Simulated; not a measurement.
**SrCl₂: energy over two strains**

Aim: map the energy of SrCl2 (Fm-3m, No. 225; 3 atoms in the cell) over two coordinates, and find its wells, ridges and stiffness.

Method: DFT PBE, scalar-relativistic, plane waves, PAW.

## Step 1: Starting point

It takes space group Fm-3m (No. 225, cubic). The conventional cell has a = 6.971 Å, b = 6.971 Å, c = 6.971 Å, α = 90.00°, β = 90.00°, γ = 90.00°. Sr (site symmetry m-3m) has 8 Cl at 3.02 Å as nearest neighbours. Cl (site symmetry -43m) has 4 Sr at 3.02 Å as nearest neighbours.

Structure file:

```
CELL_PARAMETERS angstrom
0.00000 3.48550 3.48550
3.48550 0.00000 3.48550
3.48550 3.48550 0.00000
ATOMIC_POSITIONS crystal
Sr 0.00000 0.00000 0.00000
Cl 0.25000 0.25000 0.25000
Cl 0.75000 0.75000 0.75000
```

The structure comes from the Crystallography Open Database.

## Step 2: Quick check of gap, pressure and forces

input.yaml reads:

```yaml
crystal:
  lattice:
    - [0.0, 3.4855, 3.4855]
    - [3.4855, 0.0, 3.4855]
    - [3.4855, 3.4855, 0.0]
  atoms:
    - { symbol: Sr, position: [0.0, 0.0, 0.0] }
    - { symbol: Cl, position: [0.25, 0.25, 0.25] }
    - { symbol: Cl, position: [0.75, 0.75, 0.75] }
basis:
  ecutwfc: 420
kpoints:
  mp_grid: { grid: [4, 4, 4] }
hamiltonian:
  xc: pbe
scf:
  occupations: { method: gaussian, width: 0.1 }
output:
  forces: true
  stress: true
  eigenvalues: true
```

The run is started by

```bash
> dft run input.yaml --threads 1 --pin off --max-ram 2048MiB --backend cpu --events-out ev --progress --plain --runs-dir out
```

Output:

```text
Warning: RAYON_NUM_THREADS=1 ignored (pool sized by the plan → 1); use --threads N
Engine: dft, aarch64-unknown-linux-gnu
Pseudopotentials: kind: paw
Pseudopotential: Sr, paw, valence charge 10, recommended cutoff 420 eV (normal), Sr.paw
Pseudopotential: Cl, paw, valence charge 7, recommended cutoff 420 eV (normal), Cl.paw
Functional definition: PBE
  parameter kappa = 0.804
  parameter beta = 0.06672455060314922
  exchange = pbe_x(kappa = kappa, mu = beta*pi^2/3)
  correlation = pbe_c(beta = beta)
Crystal: 3 atoms, lattice volume = 84.689 Å³
Basis set: ecut = 420 eV, 1639 PW (Γ), exchange–correlation on 72×72×72 points (8 copies of the dense FFT grid, shifted against one another)
Bands: 16, of which v1, the nominal top of the filled ones, is band 12 counted from 1 (11 counted from 0)
Symmetry: 48 space group operations
Space group: Fm-3m (ITA 225), of the structure as read, at distance tolerance 4.4e-5 Å
k-points: 8 of 64
Non-local potential: Sr, projectors of the file, l = 0: 3, l = 1: 2, l = 2: 2
Non-local potential: Cl, projectors of the file, l = 0: 2, l = 1: 2, l = 2: 2
PAW form: soft (Blöchl's): semilocal exchange-correlation on the pseudo side does not see the compensation charge
PAW one-centre angular grid: Sr, 110 points (default); XC on 64 Gauss nodes
PAW one-centre angular grid: Cl, 110 points (default); XC on 64 Gauss nodes
Initial density: superposition of atomic densities (neutral atoms: chi_scale 0, normalization atom), corrected by the library's trained network
Initial wavefunctions: pseudopotential atomic-orbital guess
Functional: x = pbe(κ = 0.804, μ = 0.2195149727645171), c = pbe(β = 0.06672455060314922)
SCF iter   1: F=—  HF=-5710.722685 eV  |F-HF|=—  |Δ(HF+E_count)|=         —  Δρ=3.48e-4  dr2=5.27e-5  ethr=1.77e-3  ⟨swp⟩=9.5  Hψ=907  notcnv=0
preconditioner: auto → none  [insulator: Δε(μ)=5.353 eV  Ē_g=14.079 eV  σ=0.100 eV  W_gap=1.00  n_scr=14 (ndim 8)  ℏωp=18.9 eV  f_vac=0.093  D(μ)=0.00/eV (n_scr^D=0)  ε∞_Penn≈2.8]
SCF iter   2: F=—  HF=-5710.723382 eV  |F-HF|=—  |Δ(HF+E_count)|=   6.96e-4  Δρ=1.84e-4  dr2=1.19e-5  ethr=2.19e-7  ⟨swp⟩=3.6  Hψ=388  notcnv=0
SCF iter   3: F=—  HF=-5710.723419 eV  |F-HF|=—  |Δ(HF+E_count)|=   3.72e-5  Δρ=9.09e-5  dr2=2.42e-6  ethr=4.96e-8  ⟨swp⟩=2.1  Hψ=189  notcnv=0
SCF iter   4: F=—  HF=-5710.723445 eV  |F-HF|=—  |Δ(HF+E_count)|=   2.64e-5  Δρ=1.85e-5  dr2=1.19e-7  ethr=1.01e-8  ⟨swp⟩=2.0  Hψ=216  notcnv=0
iter 5 did not close the SCF: its close was put off for the readings that it lacked (scf_convergence_deferred on its scf_iter line)
SCF iter   5: F=-5710.723447 eV  HF=-5710.723447 eV  |F-HF|=5.86e-8  |Δ(HF+E_count)|=   1.66e-6  Δρ=7.93e-6  dr2=3.48e-8  ethr=4.94e-10  ⟨swp⟩=2.0  Hψ=224  notcnv=0
SCF iter   6: F=-5710.723447 eV  HF=-5710.723447 eV  |F-HF|=1.40e-9  |Δ(HF+E_count)|=   7.18e-8  Δρ=2.62e-6  dr2=3.83e-9  ethr=1.45e-10  ⟨swp⟩=3.5  Hψ=595  notcnv=0
SCF 1 converged in 6 iterations: F = -5710.723447 eV  dr2 = 3.83e-9
SCF converged after 6 iterations
Free energy (F): -5710.723447 eV
Harris-Foulkes:  -5710.723447 eV  (|F-HF|=1.40e-9)
Internal energy: -5710.723447 eV  (E = F + TS)
E sigma→0 (E₀):  -5710.723447 eV
Fermi energy:    5.799610 eV
--- Per-component energies (eV) ---
  E_band       = -146.426821
  E_kinetic    = 568.721758
  E_local      = -1180.603750  (includes V_loc(G=0)·N_el)
  E_nonlocal   = 258.829188
  E_hartree    = 324.625095
  E_xc         = -389.117652
  E_vxc        = -408.077849  (∫ρ·V_xc dr)
  E_paw        = -4013.365016  (= ΣΔE_a)
  E_vpaw       = -34.547716  (= ΣTr[D̂ρ^β])
  E_aug_tail   = 0.000179  (compensation charges beyond the density's cutoff)
  E_ewald      = -1279.813249
  E_smearing   = -0.000000  (= −TS)
  E_closure    = -0.000000  (closes the sum)
  Σ components = -5710.723447   (vs F -5710.723447, Δ=0.00e0)
--- Forces (eV/Å), atoms counted from 1 ---
  atom   1  Sr    -0.00000000    -0.00000000    -0.00000000
  atom   2  Cl    -0.00000000     0.00000000    -0.00000000
  atom   3  Cl     0.00000000     0.00000000     0.00000000
  max |Σ_I F_I| component: 1.16e-18 eV/Å
--- Stress (GPa, compression-positive) ---
        1.082052      -0.000000       0.000000
       -0.000000       1.082052      -0.000000
        0.000000      -0.000000       1.082052
  P = ⅓ Tr σ = 1.0821 GPa (10.821 kbar)
--- Band table (eV; the first three rows and the last of 8) ---
  k-point 0: bands = ["-29.6921", "-11.6886", "-11.6886", "-11.6886", "-10.1845", "-9.3314", "0.9959", "0.9959", "0.9959", "2.7871", "2.7871", "2.7871", "8.4750", "9.2242", "9.2242", "12.0981"]
  k-point 1: bands = ["-29.6905", "-11.8586", "-11.6957", "-11.6957", "-9.9013", "-9.4294", "1.2132", "1.2132", "1.3631", "2.2018", "2.4823", "2.4823", "9.5851", "9.6152", "9.6152", "10.9055"]
  k-point 2: bands = ["-29.6888", "-11.9846", "-11.7027", "-11.7027", "-9.7842", "-9.3926", "1.5584", "1.5584", "1.6266", "1.8037", "2.0756", "2.0756", "9.8500", "9.8500", "10.6576", "10.9729"]
  k-point 7: bands = ["-29.6877", "-11.8958", "-11.8958", "-11.7227", "-9.5117", "-9.5117", "0.6534", "0.8954", "1.9119", "1.9119", "2.8123", "3.0200", "9.3564", "10.1441", "10.3573", "10.3573"]
```

It took 0.88 s on 1 thread of Arm Neoverse V2, shared host; peak memory 0.29 GiB.

Read-out: pressure 1.1 GPa, largest force 0.00 eV/Å, gap on this mesh 5.35 eV. By this gap the next run takes a mesh of 6×6×6 and a smearing of 0.02 eV.

## Step 3: The relaxation

Edit input.yaml of step 2 so:

```diff
@@ -12,3 +12,3 @@
 kpoints:
-  mp_grid: { grid: [4, 4, 4] }
+  mp_grid: { grid: [6, 6, 6] }
 hamiltonian:
@@ -16,3 +16,3 @@
 scf:
-  occupations: { method: gaussian, width: 0.1 }
+  occupations: { method: gaussian, width: 0.02 }
 output:
@@ -21 +21,6 @@
   eigenvalues: true
+relax:
+  adjacent_minimum: "off"
+  f_tol: 0.005
+  max_steps: 80
+  cell: { stress_tol: 0.05 }
```

The run is started by

```bash
> dft run input.yaml --threads 1 --pin off --max-ram 2048MiB --backend cpu --events-out ev --progress --plain --runs-dir out
```

Output:

```text
Warning: RAYON_NUM_THREADS=1 ignored (pool sized by the plan → 1); use --threads N
[... 9 set-up lines as earlier in the session ...]
Crystal: 3 atoms, lattice volume = 84.689 Å³
Basis set: ecut = 420 eV, 1639 PW (Γ), exchange–correlation on 72×72×72 points (8 copies of the dense FFT grid, shifted against one another)
Bands: 16, of which v1, the nominal top of the filled ones, is band 12 counted from 1 (11 counted from 0)
[... 2 set-up lines as earlier in the session ...]
k-points: 16 of 216
[... 8 set-up lines as earlier in the session ...]
SCF iter   1: F=—  HF=-5710.722062 eV  |F-HF|=—  |Δ(HF+E_count)|=         —  Δρ=3.50e-4  dr2=5.15e-5  ethr=1.77e-3  ⟨swp⟩=9.2  Hψ=1895  notcnv=0
preconditioner: auto → none  [insulator: Δε(μ)=5.353 eV  Ē_g=14.087 eV  σ=0.020 eV  W_gap=1.00  n_scr=14 (ndim 8)  ℏωp=18.9 eV  f_vac=0.093  D(μ)=0.00/eV (n_scr^D=0)  ε∞_Penn≈2.8]
SCF iter   2: F=—  HF=-5710.723443 eV  |F-HF|=—  |Δ(HF+E_count)|=   1.38e-3  Δρ=1.78e-4  dr2=1.10e-5  ethr=2.15e-7  ⟨swp⟩=3.8  Hψ=886  notcnv=0
SCF iter   3: F=—  HF=-5710.723483 eV  |F-HF|=—  |Δ(HF+E_count)|=   3.96e-5  Δρ=8.62e-5  dr2=2.25e-6  ethr=4.57e-8  ⟨swp⟩=2.6  Hψ=433  notcnv=0
SCF iter   4: F=—  HF=-5710.723504 eV  |F-HF|=—  |Δ(HF+E_count)|=   2.17e-5  Δρ=2.95e-5  dr2=2.71e-7  ethr=9.36e-9  ⟨swp⟩=2.0  Hψ=459  notcnv=0
iter 5 did not close the SCF: its close was put off for the readings that it lacked (scf_convergence_deferred on its scf_iter line)
SCF iter   5: F=-5710.723508 eV  HF=-5710.723508 eV  |F-HF|=2.12e-7  |Δ(HF+E_count)|=   3.69e-6  Δρ=8.61e-6  dr2=3.45e-8  ethr=1.13e-9  ⟨swp⟩=2.0  Hψ=432  notcnv=0
SCF iter   6: F=-5710.723508 eV  HF=-5710.723508 eV  |F-HF|=5.38e-9  |Δ(HF+E_count)|=   2.36e-7  Δρ=3.50e-6  dr2=7.30e-9  ethr=1.44e-10  ⟨swp⟩=3.1  Hψ=1045  notcnv=0
SCF 1 converged in 6 iterations: F = -5710.723508 eV  dr2 = 7.30e-9
relax step   1: F+E_penalty+E_count = -5710.72350827 eV  Δ(F+E_penalty+E_count) = +0.000e0 eV  max|allowed force component| = 6.746e-19 eV/Å  Δτ_max = 0.0000 Å  P = +1.082 GPa  Ω = 84.689 Å³  (6 SCF iters, dr2 threshold 1.00e-7 eV, accepted)
Crystal: 3 atoms, lattice volume = 87.171 Å³
Basis set: ecut = 420 eV, 1687 PW (Γ), exchange–correlation on 72×72×72 points (8 copies of the dense FFT grid, shifted against one another)
Initial density: handed on by an earlier stage of this run
Initial wavefunctions: those handed on with the density
iter 1 solved again at ethr=1.11e-5 eV; its pass at ethr=3.10e-3 eV (dr2=2.67e-3 eV) is discarded
SCF iter   1: F=—  HF=-5710.733018 eV  |F-HF|=—  |Δ(HF+E_count)|=         —  Δρ=1.02e-3  dr2=2.72e-3  ethr=1.11e-5  ⟨swp⟩=1.3  Hψ=1780  notcnv=0
preconditioner: auto → none  [insulator: Δε(μ)=5.273 eV  Ē_g=14.032 eV  σ=0.020 eV  W_gap=1.00  n_scr=14 (ndim 8)  ℏωp=18.7 eV  f_vac=0.098  D(μ)=0.00/eV (n_scr^D=0)  ε∞_Penn≈2.8]
SCF iter   2: F=—  HF=-5710.731973 eV  |F-HF|=—  |Δ(HF+E_count)|=   1.04e-3  Δρ=5.16e-4  dr2=3.30e-4  ethr=1.11e-5  ⟨swp⟩=2.9  Hψ=554  notcnv=0
SCF iter   3: F=—  HF=-5710.731918 eV  |F-HF|=—  |Δ(HF+E_count)|=   5.52e-5  Δρ=1.64e-4  dr2=3.10e-5  ethr=1.37e-6  ⟨swp⟩=2.0  Hψ=355  notcnv=0
SCF iter   4: F=—  HF=-5710.731947 eV  |F-HF|=—  |Δ(HF+E_count)|=   2.90e-5  Δρ=3.81e-5  dr2=1.03e-6  ethr=1.29e-7  ⟨swp⟩=2.8  Hψ=465  notcnv=0
SCF iter   5: F=-5710.731948 eV  HF=-5710.731947 eV  |F-HF|=5.60e-8  |Δ(HF+E_count)|=   7.86e-7  Δρ=8.33e-6  dr2=3.41e-8  ethr=1.25e-9  ⟨swp⟩=7.0  Hψ=1388  notcnv=0
SCF 2 converged in 5 iterations: F = -5710.731948 eV  dr2 = 3.41e-8
relax step   2: F+E_penalty+E_count = -5710.73194753 eV  Δ(F+E_penalty+E_count) = -8.439e-3 eV  max|allowed force component| = 1.600e-17 eV/Å  Δτ_max = 0.0000 Å  P = +0.038 GPa  Ω = 87.171 Å³  energy of the carried Pulay correction = -2.898e-5 eV  (5 SCF iters, dr2 threshold 3.00e-7 eV, accepted)
Initial wavefunctions: pseudopotential atomic-orbital guess (no wavefunctions were taken with the density)
iter 1 solved again at ethr=5.25e-8 eV; its pass at ethr=3.10e-3 eV (dr2=1.26e-5 eV) is discarded
SCF iter   1: F=—  HF=-5710.731949 eV  |F-HF|=—  |Δ(HF+E_count)|=         —  Δρ=2.02e-5  dr2=5.40e-8  ethr=5.25e-8  ⟨swp⟩=4.6  Hψ=2902  notcnv=0
preconditioner: auto → none  [insulator: Δε(μ)=5.241 eV  Ē_g=14.013 eV  σ=0.020 eV  W_gap=1.00  n_scr=14 (ndim 8)  ℏωp=18.7 eV  f_vac=0.096  D(μ)=0.00/eV (n_scr^D=0)  ε∞_Penn≈2.8]
SCF iter   2: F=—  HF=-5710.731979 eV  |F-HF|=—  |Δ(HF+E_count)|=   2.93e-5  Δρ=1.02e-5  dr2=1.35e-8  ethr=2.25e-10  ⟨swp⟩=2.1  Hψ=450  notcnv=0
SCF iter   3: F=—  HF=-5710.731981 eV  |F-HF|=—  |Δ(HF+E_count)|=   2.35e-6  Δρ=7.67e-7  dr2=6.30e-10  ethr=5.64e-11  ⟨swp⟩=2.8  Hψ=435  notcnv=0
SCF iter   4: F=-5710.731981 eV  HF=-5710.731981 eV  |F-HF|=7.46e-11  |Δ(HF+E_count)|=   2.90e-9  Δρ=2.51e-7  dr2=2.84e-11  ethr=1.00e-12  ⟨swp⟩=6.4  Hψ=1649  notcnv=0
SCF 3 converged in 4 iterations: F = -5710.731981 eV  dr2 = 2.84e-11
relax step   3: F+E_penalty+E_count = -5710.73198097 eV  Δ(F+E_penalty+E_count) = -3.344e-5 eV  max|allowed force component| = 1.475e-17 eV/Å  Δτ_max = 0.0000 Å  P = +0.039 GPa  Ω = 87.171 Å³  stress off target by 3.93e-2 GPa  SCF on the basis re-selected at this cell (its energy is not comparable with the rows above)  (4 SCF iters)
basis re-selected at this cell: Δ(F+E_penalty+E_count) = -3.344e-5 eV, ΔP = +0.001 GPa vs the last step (what re-selecting the basis moved, of the pressure what is left beyond the Pulay correction that the steps carried, after the strain that the cell walked since its last selection, with what the two solves' SCF thresholds leave and, on support functions, any second-order correction that the steps lacked; it is no measure of the basis error at this ecutwfc). This SCF's stress stands 3.93e-2 GPa from its target on what of the cell is left free (relax.cell.stress_tol is 5.00e-2 GPa) and its largest allowed force component is 1.47e-17 eV/Å (relax.f_tol is 5.00e-3 eV/Å): within both
SCF converged after 4 iterations
Free energy (F): -5710.731981 eV
Harris-Foulkes:  -5710.731981 eV  (|F-HF|=7.46e-11)
Internal energy: -5710.731981 eV  (E = F + TS)
E sigma→0 (E₀):  -5710.731981 eV
Fermi energy:    5.472076 eV
--- Per-component energies (eV) ---
  E_band       = -152.753880
  E_kinetic    = 567.736899
  E_local      = -1198.009454  (includes V_loc(G=0)·N_el)
  E_nonlocal   = 258.724063
  E_hartree    = 330.444438
  E_xc         = -388.744784
  E_vxc        = -407.567798  (∫ρ·V_xc dr)
  E_paw        = -4013.335088  (= ΣΔE_a)
  E_vpaw       = -34.526671  (= ΣTr[D̂ρ^β])
  E_aug_tail   = 0.000179  (compensation charges beyond the density's cutoff)
  E_ewald      = -1267.548234
  E_smearing   = -0.000000  (= −TS)
  E_closure    = -0.000000  (closes the sum)
  Σ components = -5710.731981   (vs F -5710.731981, Δ=0.00e0)
--- Forces (eV/Å), atoms counted from 1 ---
  atom   1  Sr    -0.00000000     0.00000000     0.00000000
  atom   2  Cl     0.00000000     0.00000000     0.00000000
  atom   3  Cl    -0.00000000    -0.00000000    -0.00000000
  max |Σ_I F_I| component: 2.02e-18 eV/Å
--- Stress (GPa, compression-positive) ---
        0.039301      -0.000000      -0.000000
       -0.000000       0.039301      -0.000000
        0.000000      -0.000000       0.039301
  P = ⅓ Tr σ = 0.0393 GPa (0.393 kbar)
--- Band table (eV; the first three rows and the last of 16) ---
  k-point 0: bands = ["-30.0602", "-12.0443", "-12.0443", "-12.0443", "-10.3675", "-9.5718", "0.8234", "0.8234", "0.8234", "2.5276", "2.5276", "2.5276", "8.0923", "8.9612", "8.9612", "11.7806"]
  k-point 1: bands = ["-30.0595", "-12.1183", "-12.0473", "-12.0473", "-10.2342", "-9.6248", "0.9202", "0.9202", "0.9962", "2.2289", "2.3864", "2.3864", "8.6735", "9.1557", "9.1557", "10.7996"]
  k-point 2: bands = ["-30.0581", "-12.2395", "-12.0534", "-12.0534", "-10.0317", "-9.6857", "1.1660", "1.1660", "1.3242", "1.7307", "2.0699", "2.0699", "9.4612", "9.4612", "9.6162", "10.7337"]
  k-point 15: bands = ["-30.0566", "-12.2813", "-12.1462", "-12.0735", "-9.8055", "-9.7217", "0.3722", "0.8331", "1.3521", "2.0597", "2.5317", "2.7852", "8.8161", "9.8955", "10.0682", "10.2096"]
--- Relaxed structure (2 steps of the walk, 2 accepted, 1 SCFs on fresh bases) ---
  F+E_penalty+E_count = -5710.73198097 eV   max|allowed force component| = 1.475e-17 eV/Å   (the final SCF, on the basis selected at the relaxed cell)
  cell:  # Å, volume = 87.1709 Å³
    - [1.0190744065791179e-34, 3.519226299319714, 3.519226299319714]
    - [3.519226299319714, 8.916901057567282e-35, 3.519226299319714]
    - [3.519226299319714, 3.519226299319714, 1.2738430082238976e-35]
  atoms:
    - { symbol: Sr, position: [8.873493752680714e-36, -7.242689495431286e-36, -1.1943242942797286e-35] }
    - { symbol: Cl, position: [0.25, 0.25, 0.25] }
    - { symbol: Cl, position: [0.75, 0.75, 0.75] }
```

It took 4.4 s on 1 thread of Arm Neoverse V2, shared host; peak memory 0.32 GiB.

Relaxation path:

| step | energy from step 1 (eV/cell) | largest force component (eV/Å) | pressure (GPa) | volume (Å³) |
| --- | --- | --- | --- | --- |
| 1 | 0.0000 | 0.0000 | 1.08 | 84.69 |
| 2 | -0.0084 | 0.0000 | 0.04 | 87.17 |
| 3 | -0.0085 | 0.0000 | 0.04 | 87.17 |

Step 1 is the start. Step 3 repeats the geometry before it on a plane-wave basis chosen anew for that cell, so its energy need not be comparable with the rows above.

Lengths and angles in the start's conventional setting:

|  | before | after | change |
| --- | --- | --- | --- |
| a (Å) | 6.971 | 7.038 | +1.0 % |
| b (Å) | 6.971 | 7.038 | +1.0 % |
| c (Å) | 6.971 | 7.038 | +1.0 % |
| volume (Å³/atom) | 28.23 | 29.06 | +2.9 % |
| shortest distance (Å) | 3.019 | 3.048 | +1.0 % |
| space group (0.01 Å) | Fm-3m | Fm-3m | same |

Forces and stress were held to the start's 48 operations: a distortion of lower symmetry was not tested.

## Step 4: Reference cell

input.yaml reads:

```yaml
crystal:
  lattice:
    - [0.0, 3.5192262993, 3.5192262993]
    - [3.5192262993, 0.0, 3.5192262993]
    - [3.5192262993, 3.5192262993, 0.0]
  atoms:
    - { symbol: Sr, position: [0.0, 0.0, 0.0] }
    - { symbol: Cl, position: [0.25, 0.25, 0.25] }
    - { symbol: Cl, position: [0.75, 0.75, 0.75] }
basis:
  ecutwfc: 420
kpoints:
  mp_grid: { grid: [6, 6, 6] }
hamiltonian:
  xc: pbe
scf:
  occupations: { method: gaussian, width: 0.05 }
output:
  forces: true
  stress: true
  eigenvalues: true
  write_density: true
  write_potential: true
  elf: true
  volumetric_format: npy
```

The run is started by

```bash
> dft run input.yaml --threads 1 --pin off --max-ram 2048MiB --backend cpu --events-out ev --progress --plain --runs-dir out
```

Output (excerpt; [...] marks lines left out):

```text
[...]
SCF converged after 6 iterations
Free energy (F): -5710.731981 eV
[...]
E sigma→0 (E₀):  -5710.731981 eV
Fermi energy:    5.472359 eV
[...]
--- Forces (eV/Å), atoms counted from 1 ---
  atom   1  Sr    -0.00000000     0.00000000    -0.00000000
  atom   2  Cl     0.00000000    -0.00000000    -0.00000000
  atom   3  Cl     0.00000000    -0.00000000    -0.00000000
[...]
--- Stress (GPa, compression-positive) ---
        0.039352       0.000000       0.000000
        0.000000       0.039352       0.000000
       -0.000000       0.000000       0.039352
  P = ⅓ Tr σ = 0.0394 GPa (0.394 kbar)
--- Band table (eV; the first three rows and the last of 16) ---
  k-point 0: bands = ["-30.0601", "-12.0442", "-12.0442", "-12.0442", "-10.3674", "-9.5718", "0.8235", "0.8235", "0.8235", "2.5277", "2.5277", "2.5277", "8.0924", "8.9612", "8.9612", "11.7806"]
[...]
```

It took 1.8 s on 1 thread of Arm Neoverse V2, shared host; peak memory 0.31 GiB.

Axes a, b and c in the maps are those of this run's conventional cell (a, b, c = 7.038, 7.038, 7.038 Å).

Density in a lattice plane of the grid's cell (edges 7.04 and 7.04 Å, at 0.250 of the third edge), which holds Cl.

Ten even steps from ' ' (0.00 e/Å³) to '@' (1.74 e/Å³):
```
                                                
        ..::::::..              ..::::::..      
      ::==**##**==::          ::==**##**==::    
    ..--%%@@##@@%%--..      ..--%%@@##@@%%--..  
    ..==@@++  ++@@==..      ..==@@++  ++@@==..  
    ..--%%@@##@@%%--..      ..--%%@@##@@%%--..  
      ::==**##**==::          ::==**##**==::    
        ..::::::..              ..::::::..      
                                                
                                                
                                                
        ..::::::..              ..::::::..      
      ::==**##**==::          ::==**##**==::    
    ..--%%@@##@@%%--..      ..--%%@@##@@%%--..  
    ..==@@++  ++@@==..      ..==@@++  ++@@==..  
    ..--%%@@##@@%%--..      ..--%%@@##@@%%--..  
      ::==**##**==::          ::==**##**==::    
        ..::::::..              ..::::::..      
                                                
                                                
```
Columns run along the first of these edges and rows up along the second, over one cell in 24 and 20 even steps from the bottom left corner. Atoms in the plane (fractional): Cl at (0.25, 0.25), Cl at (0.75, 0.75), Cl at (0.25, 0.75), Cl at (0.75, 0.25).

ELF in the same plane.

Ten even steps from '0' (0.01) to '9' (0.87):
```
000133433100000133433100
003689998630003689998630
016999999961016999999961
028998789982028998789982
038995159983038995159983
028998789982028998789982
016999999961016999999961
003689998630003689998630
000133433100000133433100
000000000000000000000000
000133433100000133433100
003689998630003689998630
016999999961016999999961
028998789982028998789982
038995159983038995159983
028998789982028998789982
016999999961016999999961
003689998630003689998630
000133433100000133433100
000000000000000000000000
```
Columns run along the first of these edges and rows up along the second, over one cell in 24 and 20 even steps from the bottom left corner. Atoms in the plane (fractional): Cl at (0.25, 0.25), Cl at (0.75, 0.75), Cl at (0.25, 0.75), Cl at (0.75, 0.25).

Both are smooth fields of the valence electrons: close to the nuclei they are not physical.

Outside the cores ELF peaks at 0.88 in the shell around Cl, 0.8 Å from Cl.

## Step 5: Setting up the map

The energy is mapped over two homogeneous strains (x along [1 0 0], y along [0 1 0], z along [0 0 1] of the conventional cell).

The axes are (1) strain +e along x and -e along y: 9 values from −4 to 4 %; (2) strain +e along z and -e/2 along x and y: 9 values from −4 to 4 %.

Nothing else is relaxed (symmetry fixes all fractional coordinates). Energies count from the relaxed crystal. Points are written as (first, second).

Of the runs on the grid, 7 are shown in the steps below; the others differ only in the two coordinates.

(Continued in part 2 of 2.)
